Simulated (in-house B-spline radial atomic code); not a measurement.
# Ce²⁴⁺: binding energies from hole states, part 2 of 2

Aim: binding energies of the shells of Ce²⁴⁺, from runs with electrons taken out, set against the orbital energies of the parent.

Calculated with an in-house B-spline radial atomic code; Dirac-Coulomb Hartree-Fock. Aim: binding energies of the shells of Ce²⁴⁺, from runs with electrons taken out, set against the orbital energies of the parent. The steps go on from the part before.

### Step 7. The 3p1/2 hole

Settings of the run:

```ini
Z = 58
electrons = 33.0
configuration = 1s2 2s2 2p6 3s2 3p-1 3p+4 3d10 4s2 4p4
hamiltonian = dirac
method = hf
spin_polarised = False
nucleus = fermi
rms_radius = 4.8771
mass_number = 140
atomic_mass = 139.905448433
speed_of_light = 137.035999084
```

Results of the run:

```text
{
  "status": "converged",
  "iterations": 9,
  "energy [hartree]": {"total": -8524.34572122, "kinetic": 9159.36297641, "nuclear": -19757.4416034, "coulomb": 2247.16919543, "exact_exchange": -173.436289675},
  "breit [hartree]": {"gaunt": 8.004075, "retardation": -0.8244978, "frequency_dependence": -0.09482493},
  "qed [hartree]": {"self_energy": 5.684176, "uehling": -0.8377652, "wichmann_kroll": 0.02242523},
  "recoil [hartree]": 0.02261741,
  "total_with_corrections [hartree]": -8512.3695155,
  "orbitals [hartree, bohr; first row names the columns]": [
    ["name", "occ", "eps", "<r>"],
    ["1s1/2", 2.0, -1526.3485, 0.024565],
    ["2s1/2", 2.0, -273.82761, 0.10439],
    ["2p1/2", 2.0, -259.63964, 0.087952],
    ["2p3/2", 4.0, -243.28551, 0.093957],
    ["3s1/2", 2.0, -82.217857, 0.27272],
    ["3p1/2", 1.0, -76.617151, 0.26506],
    ["3p3/2", 4.0, -73.014761, 0.27365],
    ["3d3/2", 4.0, -62.750584, 0.24409],
    ["3d5/2", 6.0, -62.238747, 0.24765],
    ["4s1/2", 2.0, -35.417088, 0.57348],
    ["4p1/2", 1.3333, -32.973074, 0.57555],
    ["4p3/2", 2.6667, -32.060374, 0.59398]
  ],
  "sum_r [bohr^k]": {"-1": 340.6522, "1": 8.675309, "2": 3.696046},
  "energy_minus_base [hartree]": 73.4122884,
  "energy_minus_base_with_corrections [hartree]": 73.3003446
}
```

Run time: 0.52 s. Hardware: 1 thread, shared host.

### Step 8. The 3p3/2 hole

The settings differ from step 7 so:

```diff
@@ -2,3 +2,3 @@
 electrons = 33.0
-configuration = 1s2 2s2 2p6 3s2 3p-1 3p+4 3d10 4s2 4p4
+configuration = 1s2 2s2 2p6 3s2 3p-2 3p+3 3d10 4s2 4p4
 hamiltonian = dirac
```

Results of the run:

```text
{
  "status": "converged",
  "iterations": 9,
  "energy [hartree]": {"total": -8527.73713962, "kinetic": 9170.38758083, "nuclear": -19774.1889726, "coulomb": 2249.75405939, "exact_exchange": -173.689807279},
  "breit [hartree]": {"gaunt": 8.044561, "retardation": -0.8244755, "frequency_dependence": -0.09061579},
  "qed [hartree]": {"self_energy": 5.678976, "uehling": -0.8381734, "wichmann_kroll": 0.02243735},
  "recoil [hartree]": 0.02257786,
  "total_with_corrections [hartree]": -8515.72185176,
  "orbitals [hartree, bohr; first row names the columns]": [
    ["name", "occ", "eps", "<r>"],
    ["1s1/2", 2.0, -1526.1189, 0.024566],
    ["2s1/2", 2.0, -273.70863, 0.10441],
    ["2p1/2", 2.0, -259.69508, 0.087842],
    ["2p3/2", 4.0, -243.0759, 0.094076],
    ["3s1/2", 2.0, -82.166317, 0.27277],
    ["3p1/2", 2.0, -76.414382, 0.2626],
    ["3p3/2", 3.0, -73.014535, 0.27126],
    ["3d3/2", 4.0, -62.897279, 0.24428],
    ["3d5/2", 6.0, -62.048058, 0.24773],
    ["4s1/2", 2.0, -35.406607, 0.57366],
    ["4p1/2", 1.3333, -33.012795, 0.57722],
    ["4p3/2", 2.6667, -32.029214, 0.59717]
  ],
  "sum_r [bohr^k]": {"-1": 340.941, "1": 8.667369, "2": 3.692059},
  "energy_minus_base [hartree]": 70.02087,
  "energy_minus_base_with_corrections [hartree]": 69.9480083
}
```

Wall time 0.54 s (1 thread, shared host).

### Step 9. The 3d3/2 hole

The settings differ from step 8 so:

```diff
@@ -2,3 +2,3 @@
 electrons = 33.0
-configuration = 1s2 2s2 2p6 3s2 3p-2 3p+3 3d10 4s2 4p4
+configuration = 1s2 2s2 2p6 3s2 3p6 3d-3 3d+6 4s2 4p4
 hamiltonian = dirac
```

Results of the run:

```text
{
  "status": "converged",
  "iterations": 9,
  "energy [hartree]": {"total": -8538.02101722, "kinetic": 9181.21500167, "nuclear": -19789.6634021, "coulomb": 2244.78180148, "exact_exchange": -174.354418232},
  "breit [hartree]": {"gaunt": 8.081571, "retardation": -0.834065, "frequency_dependence": -0.09454477},
  "qed [hartree]": {"self_energy": 5.687147, "uehling": -0.8381749, "wichmann_kroll": 0.02243836},
  "recoil [hartree]": 0.0226576,
  "total_with_corrections [hartree]": -8525.97398856,
  "orbitals [hartree, bohr; first row names the columns]": [
    ["name", "occ", "eps", "<r>"],
    ["1s1/2", 2.0, -1525.9939, 0.024569],
    ["2s1/2", 2.0, -273.98806, 0.10442],
    ["2p1/2", 2.0, -259.8024, 0.087821],
    ["2p3/2", 4.0, -243.41882, 0.093989],
    ["3s1/2", 2.0, -82.499897, 0.27241],
    ["3p1/2", 2.0, -76.384991, 0.26249],
    ["3p3/2", 4.0, -73.134427, 0.2734],
    ["3d3/2", 3.0, -63.089094, 0.24378],
    ["3d5/2", 6.0, -62.386072, 0.24722],
    ["4s1/2", 2.0, -35.443269, 0.57315],
    ["4p1/2", 1.3333, -33.026058, 0.57691],
    ["4p3/2", 2.6667, -32.076432, 0.59372]
  ],
  "sum_r [bohr^k]": {"-1": 341.2078, "1": 8.686406, "2": 3.699616},
  "energy_minus_base [hartree]": 59.7369924,
  "energy_minus_base_with_corrections [hartree]": 59.6958715
}
```

It took 0.52 s on 1 thread, shared host.

### Step 10. The 3d5/2 hole

The settings differ from step 9 so:

```diff
@@ -2,3 +2,3 @@
 electrons = 33.0
-configuration = 1s2 2s2 2p6 3s2 3p6 3d-3 3d+6 4s2 4p4
+configuration = 1s2 2s2 2p6 3s2 3p6 3d-4 3d+5 4s2 4p4
 hamiltonian = dirac
```

Results of the run:

```text
{
  "status": "converged",
  "iterations": 9,
  "energy [hartree]": {"total": -8538.74012479, "kinetic": 9183.37497339, "nuclear": -19793.3780494, "coulomb": 2245.67243909, "exact_exchange": -174.409487842},
  "breit [hartree]": {"gaunt": 8.099508, "retardation": -0.8341244, "frequency_dependence": -0.09417845},
  "qed [hartree]": {"self_energy": 5.685035, "uehling": -0.8381594, "wichmann_kroll": 0.02243796},
  "recoil [hartree]": 0.02265469,
  "total_with_corrections [hartree]": -8526.67695092,
  "orbitals [hartree, bohr; first row names the columns]": [
    ["name", "occ", "eps", "<r>"],
    ["1s1/2", 2.0, -1525.9284, 0.024569],
    ["2s1/2", 2.0, -273.93865, 0.10442],
    ["2p1/2", 2.0, -259.89011, 0.087879],
    ["2p3/2", 4.0, -243.28818, 0.093964],
    ["3s1/2", 2.0, -82.484787, 0.27244],
    ["3p1/2", 2.0, -76.601456, 0.26231],
    ["3p3/2", 4.0, -73.01018, 0.27357],
    ["3d3/2", 4.0, -63.112067, 0.24379],
    ["3d5/2", 5.0, -62.341785, 0.24731],
    ["4s1/2", 2.0, -35.440031, 0.5732],
    ["4p1/2", 1.3333, -33.039929, 0.57676],
    ["4p3/2", 2.6667, -32.064903, 0.59388]
  ],
  "sum_r [bohr^k]": {"-1": 341.2718, "1": 8.684167, "2": 3.698744},
  "energy_minus_base [hartree]": 59.0178849,
  "energy_minus_base_with_corrections [hartree]": 58.9929092
}
```

Run time: 0.52 s. Hardware: 1 thread, shared host.

### Step 11. The 4s hole

The settings differ from step 10 so:

```diff
@@ -2,3 +2,3 @@
 electrons = 33.0
-configuration = 1s2 2s2 2p6 3s2 3p6 3d-4 3d+5 4s2 4p4
+configuration = 1s2 2s2 2p6 3s2 3p6 3d10 4s1 4p4
 hamiltonian = dirac
```

Results of the run:

```text
{
  "status": "converged",
  "iterations": 9,
  "energy [hartree]": {"total": -8564.15547835, "kinetic": 9204.715583, "nuclear": -19880.8060067, "coulomb": 2289.45144523, "exact_exchange": -177.51649987},
  "breit [hartree]": {"gaunt": 8.111587, "retardation": -0.8368963, "frequency_dependence": -0.09433447},
  "qed [hartree]": {"self_energy": 5.663528, "uehling": -0.8351451, "wichmann_kroll": 0.02235834},
  "recoil [hartree]": 0.02256802,
  "total_with_corrections [hartree]": -8552.10181204,
  "orbitals [hartree, bohr; first row names the columns]": [
    ["name", "occ", "eps", "<r>"],
    ["1s1/2", 2.0, -1524.1877, 0.024568],
    ["2s1/2", 2.0, -272.10508, 0.10449],
    ["2p1/2", 2.0, -258.02125, 0.087904],
    ["2p3/2", 4.0, -241.51266, 0.094036],
    ["3s1/2", 2.0, -81.33168, 0.27419],
    ["3p1/2", 2.0, -75.387328, 0.26392],
    ["3p3/2", 4.0, -71.976859, 0.27516],
    ["3d3/2", 4.0, -61.775806, 0.24601],
    ["3d5/2", 6.0, -61.046059, 0.24957],
    ["4s1/2", 1.0, -35.132013, 0.57741],
    ["4p1/2", 1.3333, -32.549825, 0.58256],
    ["4p3/2", 2.6667, -31.606885, 0.59988]
  ],
  "sum_r [bohr^k]": {"-1": 342.7792, "1": 8.422237, "2": 3.46108},
  "energy_minus_base [hartree]": 33.6025313,
  "energy_minus_base_with_corrections [hartree]": 33.568048
}
```

Run time: 0.52 s. Hardware: 1 thread, shared host.

### Step 12. The 4p hole

The settings differ from step 11 so:

```diff
@@ -2,3 +2,3 @@
 electrons = 33.0
-configuration = 1s2 2s2 2p6 3s2 3p6 3d10 4s1 4p4
+configuration = 1s2 2s2 2p6 3s2 3p6 3d10 4s2 4p3
 hamiltonian = dirac
```

Results of the run:

```text
{
  "status": "converged",
  "iterations": 9,
  "energy [hartree]": {"total": -8567.17072854, "kinetic": 9209.50666966, "nuclear": -19889.299613, "coulomb": 2291.01859394, "exact_exchange": -178.39637916},
  "breit [hartree]": {"gaunt": 8.104854, "retardation": -0.8344562, "frequency_dependence": -0.09350348},
  "qed [hartree]": {"self_energy": 5.681207, "uehling": -0.8377224, "wichmann_kroll": 0.02242586},
  "recoil [hartree]": 0.02262598,
  "total_with_corrections [hartree]": -8555.10529757,
  "orbitals [hartree, bohr; first row names the columns]": [
    ["name", "occ", "eps", "<r>"],
    ["1s1/2", 2.0, -1524.1839, 0.024567],
    ["2s1/2", 2.0, -272.10623, 0.10447],
    ["2p1/2", 2.0, -257.996, 0.087904],
    ["2p3/2", 4.0, -241.48642, 0.094037],
    ["3s1/2", 2.0, -81.340213, 0.27379],
    ["3p1/2", 2.0, -75.345159, 0.26395],
    ["3p3/2", 4.0, -71.935218, 0.27521],
    ["3d3/2", 4.0, -61.739114, 0.24602],
    ["3d5/2", 6.0, -61.009517, 0.24958],
    ["4s1/2", 2.0, -34.936115, 0.57823],
    ["4p1/2", 1.0, -32.637426, 0.58238],
    ["4p3/2", 2.0, -31.697872, 0.5995]
  ],
  "sum_r [bohr^k]": {"-1": 342.9256, "1": 8.405792, "2": 3.437058},
  "energy_minus_base [hartree]": 30.5872811,
  "energy_minus_base_with_corrections [hartree]": 30.5645625
}
```

Wall time 0.5 s (1 thread, shared host).

### Step 13. Results

This closing draws on all 2 parts.

| hole | ΔSCF (eV) | with Breit, QED, recoil (eV) | −ε of the parent (eV) | −ε less ΔSCF (eV) |
| --- | --- | --- | --- | --- |
| 1s | 41366.6 | 41210.1 | 41419.5 | 52.91 |
| 2s | 7330.40 | 7312.94 | 7352.34 | 21.94 |
| 2p1/2 | 6942.47 | 6925.52 | 6967.94 | 25.47 |
| 2p3/2 | 6494.89 | 6483.21 | 6518.91 | 24.02 |
| 3s | 2161.22 | 2157.84 | 2165.97 | 4.74 |
| 3p1/2 | 1997.65 | 1994.60 | 2002.86 | 5.21 |
| 3p3/2 | 1905.36 | 1903.38 | 1910.33 | 4.96 |
| 3d3/2 | 1625.53 | 1624.41 | 1631.78 | 6.25 |
| 3d5/2 | 1605.96 | 1605.28 | 1612.00 | 6.04 |
| 4s | 914.37 | 913.43 | 914.88 | 0.51 |
| 4p | 832.32 | 831.70 | - | - |

**Reading.** Every ΔSCF value lies below −ε, since the other electrons relax into the hole: by 52.9 eV for 1s and 0.51 eV for 4s. The spin-orbit splitting of the 2p hole is 442.31 eV with those corrections. Two partly filled shells share a symmetry and can mix in the average, which may lower the energy, in these hole states: 2p1/2; 2p3/2; 3p1/2; 3p3/2. A dash stands where an open shell is averaged over j, so that no single parent level belongs to the hole. Values are for the free ion, measured from the vacuum level.
